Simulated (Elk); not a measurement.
**NaCl under changes of volume**

One of the cells (22.249 Å³/atom); the others are scaled copies at fixed shape and fractional positions:

```
Cl Na
1.0
     0.00000    2.81257    2.81257
     2.81257    0.00000    2.81257
     2.81257    2.81257    0.00000
Cl Na
1 1
Direct
  0.50000 0.50000 0.50000
  0.00000 0.00000 0.00000
```

The cell is a database's computed one.

```yaml
Program: Elk 11.2.3 (patched build)
Functional: PBE
Potentials_or_basis: APW+lo converged
rgkmax: 10
k_mesh: 8 × 8 × 8
Occupations: fermi-dirac, width 0.05 eV
Spin: no spin polarisation
```

```csv
volume (Å³/atom),energy over the lowest point (meV/atom),gap on the mesh (eV)
20.504,?,?
20.940,18.05,5.38
21.376,11.08,5.30
22.249,2.54,5.14
22.685,0.60,5.06
23.121,0.00,4.99
```

What does the run at 20.504 Å³/atom give?

Energy over the lowest point 27.08 meV/atom; gap on the mesh 5.48 eV.

Worked out: A Birch-Murnaghan fit of order 3 (a polynomial in V^(-2/3)) to the other rows has its minimum at 23.11 Å³/atom with B0 = V·E''(V) = 23 GPa and B' = 4.9. It gives 27.11 meV/atom at 20.504 Å³/atom, against the run's 27.08. A straight line through the other rows of the gap, of slope -3.96 eV per unit of ln V (its deformation potential), extrapolates to 5.46 eV, against the run's 5.48.

Energies are extrapolated to zero smearing.

A mesh can miss the band edges.

Time and hardware: 6 timed runs behind this (PBE equation of state; inputs of 2 atoms) took 24 to 28 s of wall time each (median 25 s), on 4 threads of Arm Neoverse V1. Launch command: `OMP_NUM_THREADS=4 elk`. The hosts were shared with other jobs.
